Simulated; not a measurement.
# InAgTeSe: short molecular dynamics

The task, for InAgTeSe: run short molecular dynamics at set temperatures.

Method: DFT PBEsol, scalar-relativistic, plane waves, PAW.

## 1. Starting point

The structure is orthorhombic, space group I2_12_12_1 (No. 24). Conventional cell: a = 6.403 Å, b = 6.457 Å, c = 12.469 Å, α = 90.00°, β = 90.00°, γ = 90.00°. In (site symmetry 2) has 2 Se at 2.67 Å and 2 Te at 2.84 Å as nearest neighbours. Ag (site symmetry 2) is surrounded by 2 Se at 2.74 Å and 2 Te at 2.79 Å. Te (site symmetry 2) has 2 Ag at 2.79 Å and 2 In at 2.84 Å as nearest neighbours. Se (site symmetry 2) is surrounded by 2 In at 2.67 Å and 2 Ag at 2.74 Å.

Structure file:

```cif
data_structure
_symmetry_space_group_name_H-M 'I2_12_12_1'
_symmetry_Int_Tables_number 24
_cell_length_a 6.4029
_cell_length_b 6.4571
_cell_length_c 12.4692
_cell_angle_alpha 90.000
_cell_angle_beta 90.000
_cell_angle_gamma 90.000
_cell_volume 515.53
loop_
_atom_site_label
_atom_site_type_symbol
_atom_site_symmetry_multiplicity
_atom_site_Wyckoff_symbol
_atom_site_fract_x
_atom_site_fract_y
_atom_site_fract_z
_atom_site_occupancy
In1 In 4 c 0.00000 0.25000 0.88377 1
Ag1 Ag 4 c 0.50000 0.75000 0.88124 1
Te1 Te 4 a 0.74570 0.50000 0.75000 1
Se1 Se 4 b 0.25000 0.49394 0.00000 1
```

Source of the structure: the Materials Project (structure only).

## 2. Quick check of gap, pressure and forces

Contents of input.yaml:

```yaml
crystal:
  lattice:
    - [-3.201463, 3.228544, 6.234589]
    - [3.201463, -3.228544, 6.234589]
    - [3.201463, 3.228544, -6.234589]
  atoms:
    - { symbol: In, position: [0.133775, 0.383775, 0.75] }
    - { symbol: In, position: [0.366225, 0.116225, 0.25] }
    - { symbol: Ag, position: [0.631237, 0.881237, 0.75] }
    - { symbol: Ag, position: [0.868763, 0.618763, 0.25] }
    - { symbol: Te, position: [0.25, 0.9956965, 0.7456965] }
    - { symbol: Te, position: [0.75, 0.5043035, 0.7543035] }
    - { symbol: Se, position: [0.4939425, 0.75, 0.2439425] }
    - { symbol: Se, position: [0.0060575, 0.25, 0.2560575] }
basis:
  ecutwfc: 420
kpoints:
  mp_grid: { grid: [4, 4, 4] }
hamiltonian:
  xc: pbesol
scf:
  occupations: { method: gaussian, width: 0.1 }
output:
  forces: true
  stress: true
  eigenvalues: true
```

The run is started by

```sh
$ dft run input.yaml --threads 4 --pin off --max-ram 5120MiB --backend cpu --events-out ev --progress --plain --runs-dir out
```

The log of the run (excerpt; [...] marks lines left out):

```text
Warning: RAYON_NUM_THREADS=4 ignored (pool sized by the plan → 4); use --threads N
[...]
Pseudopotentials: kind: paw
Pseudopotential: In, paw, valence charge 13, recommended cutoff 420 eV (normal), In.paw
Pseudopotential: Ag, paw, valence charge 19, recommended cutoff 420 eV (normal), Ag.paw
Pseudopotential: Te, paw, valence charge 16, recommended cutoff 420 eV (normal), Te.paw
Pseudopotential: Se, paw, valence charge 16, recommended cutoff 420 eV (normal), Se.paw
Functional definition: PBEsol
[...]
Crystal: 8 atoms, lattice volume = 257.764 Å³
Basis set: ecut = 420 eV, 5001 PW (Γ), exchange–correlation on 108×108×108 points (8 copies of the dense FFT grid, shifted against one another)
Bands: 77, of which v1, the nominal top of the filled ones, is band 64 counted from 1 (63 counted from 0)
Symmetry: 4 space group operations
Space group: I212121 (ITA 24), of the structure as read, at distance tolerance 6.4e-5 Å
k-points: 18 of 64 (time reversal used)
[...]
SCF iter   1: F=—  HF=-50748.855581 eV  |F-HF|=—  |Δ(HF+E_count)|=         —  Δρ=4.25e-3  dr2=5.38e-2  ethr=1.77e-3  ⟨swp⟩=6.2  Hψ=4987  notcnv=0  defer=11
[...]
SCF iter   8: F=-50748.843681 eV  HF=-50748.843681 eV  |F-HF|=2.25e-8  |Δ(HF+E_count)|=   5.52e-7  Δρ=3.05e-6  dr2=2.94e-8  ethr=7.81e-11  ⟨swp⟩=11.2  Hψ=6782  notcnv=0
[...]
SCF converged after 8 iterations
Free energy (F): -50748.843681 eV
[...]
E sigma→0 (E₀):  -50748.842385 eV
Entropy (-TS):   -0.002593 eV (-0.324 meV/atom)
Fermi energy:    6.679199 eV
[...]
--- Forces (eV/Å), atoms counted from 1 ---
  atom   1  In     0.00000000     0.00000000    -0.01789176
  atom   2  In     0.00000000     0.00000000     0.01789176
  atom   3  Ag     0.00000000     0.00000000     0.03515720
  atom   4  Ag     0.00000000     0.00000000    -0.03515720
  atom   5  Te    -0.10767976     0.00000000     0.00000000
  atom   6  Te     0.10767976     0.00000000     0.00000000
  atom   7  Se     0.00000000     0.03732511     0.00000000
  atom   8  Se     0.00000000    -0.03732511     0.00000000
[...]
--- Stress (GPa, compression-positive) ---
       -2.728524       0.000000       0.000000
        0.000000      -2.807182       0.000000
        0.000000       0.000000      -2.552455
  P = ⅓ Tr σ = -2.6961 GPa (-26.961 kbar)
--- Band table (eV; the first three rows and the last of 18) ---
[...]
```

Run time: 4.4 s. Hardware: 4 threads of Intel Xeon 6975P-C (Granite Rapids), shared host; peak memory 0.92 GiB.

The cell is taken as given, not relaxed at this level.

## 3. Reference: the perfect supercell

Contents of input.yaml:

```yaml
crystal:
  lattice:
    - [3.201463, 3.228544, -6.234589]
    - [3.201463, 3.228544, 6.234589]
    - [6.402926, -6.457088, 0.0]
  atoms:
    - { symbol: In, position: [0.491225, 0.258775, 0.125] }
    - { symbol: In, position: [0.991225, 0.758775, 0.625] }
    - { symbol: In, position: [0.008775, 0.241225, 0.875] }
    - { symbol: In, position: [0.508775, 0.741225, 0.375] }
    - { symbol: Ag, position: [0.993763, 0.756237, 0.125] }
    - { symbol: Ag, position: [0.493763, 0.256237, 0.625] }
    - { symbol: Ag, position: [0.506237, 0.743763, 0.875] }
    - { symbol: Ag, position: [0.006237, 0.243763, 0.375] }
    - { symbol: Te, position: [0.12284825, 0.62284825, 0.37284825] }
    - { symbol: Te, position: [0.62284825, 0.12284825, 0.87284825] }
    - { symbol: Te, position: [0.12715175, 0.62715175, 0.87715175] }
    - { symbol: Te, position: [0.62715175, 0.12715175, 0.37715175] }
    - { symbol: Se, position: [0.62197125, 0.62197125, 0.12802875] }
    - { symbol: Se, position: [0.12197125, 0.12197125, 0.62802875] }
    - { symbol: Se, position: [0.12802875, 0.12802875, 0.12197125] }
    - { symbol: Se, position: [0.62802875, 0.62802875, 0.62197125] }
  symmetry: { detect: false }
basis:
  ecutwfc: 420
kpoints:
  mp_grid: { grid: [2, 2, 2], shift: [0.5, 0.5, 0.5] }
hamiltonian:
  xc: pbesol
scf:
  occupations: { method: gaussian, width: 0.1 }
output:
  forces: true
  stress: true
  eigenvalues: true
```

The run is started by

```sh
$ dft run input.yaml --threads 4 --pin off --max-ram 5120MiB --backend cpu --events-out ev --progress --plain --runs-dir out
```

The log of the run (excerpt; [...] marks lines left out):

```text
Warning: RAYON_NUM_THREADS=4 ignored (pool sized by the plan → 4); use --threads N
[...]
[... 6 set-up lines as earlier in the session ...]
[...]
Crystal: 16 atoms, lattice volume = 515.529 Å³
Basis set: ecut = 420 eV, 10041 PW (Γ), exchange–correlation on 108×108×128 points (8 copies of the dense FFT grid, shifted against one another)
Bands: 154, of which v1, the nominal top of the filled ones, is band 128 counted from 1 (127 counted from 0)
Symmetry: 1 space group operations
k-points: 4 of 8 (time reversal used)
[...]
SCF iter   8: F=-101497.759829 eV  HF=-101497.759829 eV  |F-HF|=6.74e-8  |Δ(HF+E_count)|=   8.18e-7  Δρ=2.91e-6  dr2=5.33e-8  ethr=3.91e-11  ⟨swp⟩=10.5  Hψ=2640  notcnv=0
[...]
SCF converged after 8 iterations
Free energy (F): -101497.759829 eV
[...]
E sigma→0 (E₀):  -101497.759829 eV
Fermi energy:    7.133049 eV
[...]
--- Forces (eV/Å), atoms counted from 1 ---
  atom   1  In     0.00000021    -0.00000000    -0.06160460
  atom   2  In    -0.00000030     0.00000015    -0.06160547
  atom   3  In     0.00000013     0.00000006    -0.00485192
  atom   4  In    -0.00000002    -0.00000015    -0.00485220
  atom   5  Ag    -0.00000001    -0.00000009    -0.00438393
  atom   6  Ag    -0.00000001     0.00000005    -0.00438355
  atom   7  Ag    -0.00000009    -0.00000000    -0.07119456
  atom   8  Ag     0.00000004    -0.00000006    -0.07119421
[...]
--- Stress (GPa, compression-positive) ---
       -2.737914       0.270496      -0.000000
        0.270496      -2.826093      -0.000000
       -0.000000      -0.000000      -2.619688
  P = ⅓ Tr σ = -2.7279 GPa (-27.279 kbar)
--- Band table (eV) ---
[...]
```

Run time: 4.9 s. Hardware: 4 threads of Intel Xeon 6975P-C (Granite Rapids), shared host; peak memory 1.7 GiB.

## 4. The perfect supercell under the smearing of the next run

input.yaml: that of step 3 with these lines changed.

```diff
@@ -22,3 +22,2 @@
     - { symbol: Se, position: [0.62802875, 0.62802875, 0.62197125] }
-  symmetry: { detect: false }
 basis:
@@ -30,3 +29,3 @@
 scf:
-  occupations: { method: gaussian, width: 0.1 }
+  occupations: { method: fermi_dirac, width: 0.1034 }
 output:
```

The run is started by

```sh
$ dft run input.yaml --threads 4 --pin off --max-ram 5120MiB --backend cpu --events-out ev --progress --plain --runs-dir out
```

The log of the run (excerpt; [...] marks lines left out):

```text
[...]
SCF converged after 8 iterations
Free energy (F): -101497.760182 eV
[...]
E sigma→0 (E₀):  -101497.758675 eV
Entropy (-TS):   -0.003014 eV (-0.188 meV/atom)
Fermi energy:    7.154049 eV
[...]
--- Forces (eV/Å), atoms counted from 1 ---
  atom   1  In     0.00000000     0.00000000    -0.06124986
  atom   2  In     0.00000000     0.00000000    -0.06124986
  atom   3  In     0.00000000    -0.00000000    -0.00506721
  atom   4  In     0.00000000    -0.00000000    -0.00506721
  atom   5  Ag     0.00000000     0.00000000    -0.00417583
  atom   6  Ag     0.00000000     0.00000000    -0.00417583
  atom   7  Ag    -0.00000000     0.00000000    -0.07128215
  atom   8  Ag    -0.00000000     0.00000000    -0.07128215
[...]
--- Stress (GPa, compression-positive) ---
       -2.736837       0.270298       0.000000
        0.270298      -2.825013       0.000000
        0.000000       0.000000      -2.617793
  P = ⅓ Tr σ = -2.7265 GPa (-27.265 kbar)
--- Band table (eV) ---
[...]
```

Wall time 3.9 s (4 threads of Intel Xeon 6975P-C (Granite Rapids), shared host); peak memory 1.5 GiB.

## 5. A trajectory at 1200 K

21 steps of 3 fs with a Langevin thermostat, velocities drawn for 1200 K, at 1.04 times the reference volume.

input.yaml: that of step 4 with these lines changed.

```diff
@@ -2,5 +2,5 @@
   lattice:
-    - [3.201463, 3.228544, -6.234589]
-    - [3.201463, 3.228544, 6.234589]
-    - [6.402926, -6.457088, 0.0]
+    - [3.2435923444, 3.2710297142, -6.3166324743]
+    - [3.2435923444, 3.2710297142, 6.3166324743]
+    - [6.4871846889, -6.5420594285, 0.0]
   atoms:
@@ -30,2 +30,4 @@
   occupations: { method: fermi_dirac, width: 0.1034 }
+  lower_state_search: "off"
+  convergence: { dr2_threshold: 1.0e-07 }
 output:
@@ -33,2 +35,9 @@
   stress: true
-  eigenvalues: true
+md:
+  timestep: 3.0
+  n_steps: 21
+  ensemble: nvt_langevin
+  temperature: 1200.0
+  initial_velocities: maxwell_boltzmann
+  seed: 25827
+  friction: 0.005
```

The run is started by

```sh
$ dft run input.yaml --threads 4 --pin off --max-ram 5120MiB --backend cpu --events-out ev --progress --plain --runs-dir out
```

The log of the run (excerpt; [...] marks lines left out):

```text
Warning: md: disabling space-group detection — thermal motion breaks the input geometry's symmetry, so no spatial operation reduces the k-mesh or symmetrises the density; time reversal is kept, so that k and −k are solved as one point where they differ and the mesh holds both, and exact [...]
Warning: output.stress: scf.convergence.dr2_threshold = 1e-7 eV (the SCF's general default) is looser than the 1.6e-9 eV advised for a printed stress (1e-10 eV for each atom of the cell: 16). What an SCF threshold leaves in a stress goes as its square root, and in the free energy as the [...]
Warning: RAYON_NUM_THREADS=4 ignored (pool sized by the plan → 4); use --threads N
[...]
[... 6 set-up lines as earlier in the session ...]
[...]
Crystal: 16 atoms, lattice volume = 536.150 Å³
[...]
md step    20: t =    60.00 fs  T =   886.7 K  F+E_penalty+E_count = -101495.75753385 eV  E_kin = 1.833804 eV  P_inst = -2.3524 GPa  (7 SCF iters)
[...]
md step    21: t =    63.00 fs  T =   876.0 K  F+E_penalty+E_count = -101495.73863249 eV  E_kin = 1.811611 eV  P_inst = -2.3654 GPa  (7 SCF iters)
SCF converged after 7 iterations
Free energy (F): -101495.738632 eV
[...]
E sigma→0 (E₀):  -101495.735209 eV
Entropy (-TS):   -0.006846 eV (-0.428 meV/atom)
Fermi energy:    6.606393 eV
[...]
--- Forces (eV/Å), atoms counted from 1 ---
  atom   1  In    -1.24570610     0.63512008     0.99840525
  atom   2  In    -0.34720330     0.21537691    -0.60052036
  atom   3  In     0.99656264     0.23672004    -0.55108556
  atom   4  In    -1.31025140    -1.18284195    -1.11497455
  atom   5  Ag    -0.14319678    -0.17718808    -0.56191464
  atom   6  Ag     0.24361222     0.17729320    -0.27184413
  atom   7  Ag    -0.13692064    -0.05496745    -0.01239341
  atom   8  Ag    -0.15410416    -0.04079806    -0.00142643
[...]
--- Stress (GPa, compression-positive) ---
       -2.708179       0.630806      -0.132098
        0.630806      -2.539901       0.569505
       -0.132098       0.569505      -2.930849
  P = ⅓ Tr σ = -2.7263 GPa (-27.263 kbar)
--- MD trajectory: 21 steps, t = 0.0 → 63.0 fs ---
  final state: T = 876.0 K   F+E_penalty+E_count = -101495.73863249 eV   E_kin = 1.811611 eV
```

Wall time 90 s (4 threads of Intel Xeon 6975P-C (Granite Rapids), shared host); peak memory 2 GiB.

## 6. Traces and frames

Step by step (energy changes from step 0; pressure with its kinetic part):

```tsv
time (fs)	T (K)	potential (meV/atom)	pressure (GPa)
0.0	1125	0.0	-3.5
3.0	1069	0.4	-3.5
6.0	1077	1.6	-3.4
9.0	1072	3.7	-3.4
12.0	1206	6.8	-3.3
15.0	1193	10.8	-3.2
18.0	1184	15.7	-3.1
21.0	1245	21.5	-3.0
24.0	1290	28.3	-2.9
27.0	1297	35.9	-2.8
30.0	1287	44.1	-2.7
33.0	1269	52.8	-2.6
36.0	1157	61.3	-2.6
39.0	1116	69.5	-2.5
42.0	1003	76.5	-2.5
45.0	1037	82.1	-2.4
48.0	1003	87.3	-2.3
51.0	914	91.5	-2.4
54.0	844	94.2	-2.4
57.0	886	96.3	-2.4
60.0	887	98.0	-2.4
63.0	876	99.2	-2.4
```

Positions and forces at chosen times:

```xyz
16
Lattice="3.244 3.271 -6.317 3.244 3.271 6.317 6.487 -6.542 0.000" Properties=species:S:1:pos:R:3:forces:R:3 pbc="T T T" time_fs=42.0 T_K=1003
In    3.270    1.548   -1.661   -1.201    0.716    0.759
In    9.762    1.518   -1.418   -0.540   -0.499   -1.148
In    6.353   -4.820    1.596    0.841    0.340   -0.704
In    6.628    1.830    1.439   -1.170   -1.126   -1.024
Ag    6.729    4.860   -1.312   -0.212   -0.265   -0.517
Ag    6.233   -1.776   -1.433    0.124   -0.006   -0.110
Ag    9.812   -1.601    1.406   -0.116   -0.051    0.005
Ag    3.378   -1.595    1.456   -0.125   -0.008   -0.012
Te    5.035   -0.099    3.119   -0.315    0.598   -0.143
Te    8.084   -3.128   -3.200   -0.886   -1.138    0.651
Te    8.096   -3.345    3.233    0.578    0.057   -0.374
Te    4.828   -0.002   -3.158    1.453    0.054   -0.095
Se    4.779    3.207   -0.281    0.574    0.092    0.906
Se    4.688   -3.545   -0.039    0.852    1.470    0.824
Se    1.416    0.213   -0.082    0.665    0.061    0.225
Se    8.057    0.086   -0.164   -0.521   -0.294    0.755
16
Lattice="3.244 3.271 -6.317 3.244 3.271 6.317 6.487 -6.542 0.000" Properties=species:S:1:pos:R:3:forces:R:3 pbc="T T T" time_fs=63.0 T_K=876
In    3.224    1.548   -1.739   -1.246    0.635    0.998
In    9.747    1.415   -1.459   -0.347    0.215   -0.601
In    6.290   -4.750    1.615    0.997    0.237   -0.551
In    6.679    1.847    1.373   -1.310   -1.183   -1.115
Ag    6.784    4.773   -1.205   -0.143   -0.177   -0.562
Ag    6.109   -1.881   -1.431    0.244    0.177   -0.272
Ag    9.882   -1.584    1.360   -0.137   -0.055   -0.012
Ag    3.443   -1.551    1.419   -0.154   -0.041   -0.001
Te    5.135   -0.117    3.064   -0.478    0.652   -0.008
Te    8.070   -3.125   -3.173   -0.982   -0.935    0.365
Te    8.102   -3.352    3.283    0.780   -0.316   -0.784
Te    4.810    0.004   -3.180    1.647    0.018   -0.065
Se    4.735    3.217   -0.378    0.713    0.071    1.114
Se    4.674   -3.531   -0.051    0.168    0.941    0.562
Se    1.350    0.276   -0.092    0.722   -0.002    0.128
Se    8.010    0.049   -0.215   -0.472   -0.239    0.803
```

Pair distribution functions g(r) over the second half, up to half the cell's height:

```tsv
r (Å)	In-Se	Ag-Se	In-Te	Ag-Te
2.35	0.0	0.0	0.0	0.0
2.45	3.2	0.0	0.0	0.0
2.55	5.2	4.5	0.0	0.0
2.65	7.6	1.7	11.4	0.0
2.75	10.3	8.7	2.6	3.5
2.85	1.8	5.7	8.4	8.7
2.95	1.7	3.9	2.8	4.5
3.05	0.0	1.3	2.4	6.0
3.15	0.0	1.5	0.0	2.2
3.25	0.0	0.0	0.0	0.0
3.35	0.0	0.0	0.0	0.0
3.45	0.0	0.0	0.0	0.0
3.55	0.0	0.0	0.0	0.0
3.65	0.0	0.0	0.0	0.0
```

## 7. Results

```
                                                 quantity                                  value
               mean temperature, second half (1200 K run)                    999 K, spread 130 K
                  mean pressure, second half (1200 K run)                               -2.4 GPa
mean potential energy above the perfect cell (1200 K run)                           110 meV/atom
       mean square move, first to last frame (1200 K run)  Ag 0.13, In 0.07, Se 0.09, Te 0.04 Å²
```

**Reading.** Over the second half of the 1200 K run the temperature averages 999 K, with a standard deviation of 130 K. Among the stored frames no atom gets farther than 0.5 Å from its first place (drift of the whole removed), against a shortest distance of 2.71 Å, so within this short run the atoms stay near their sites. Runs this short are not equilibrated, so the means are rough. Spin-orbit coupling is left out, which matters for the bands of Te.
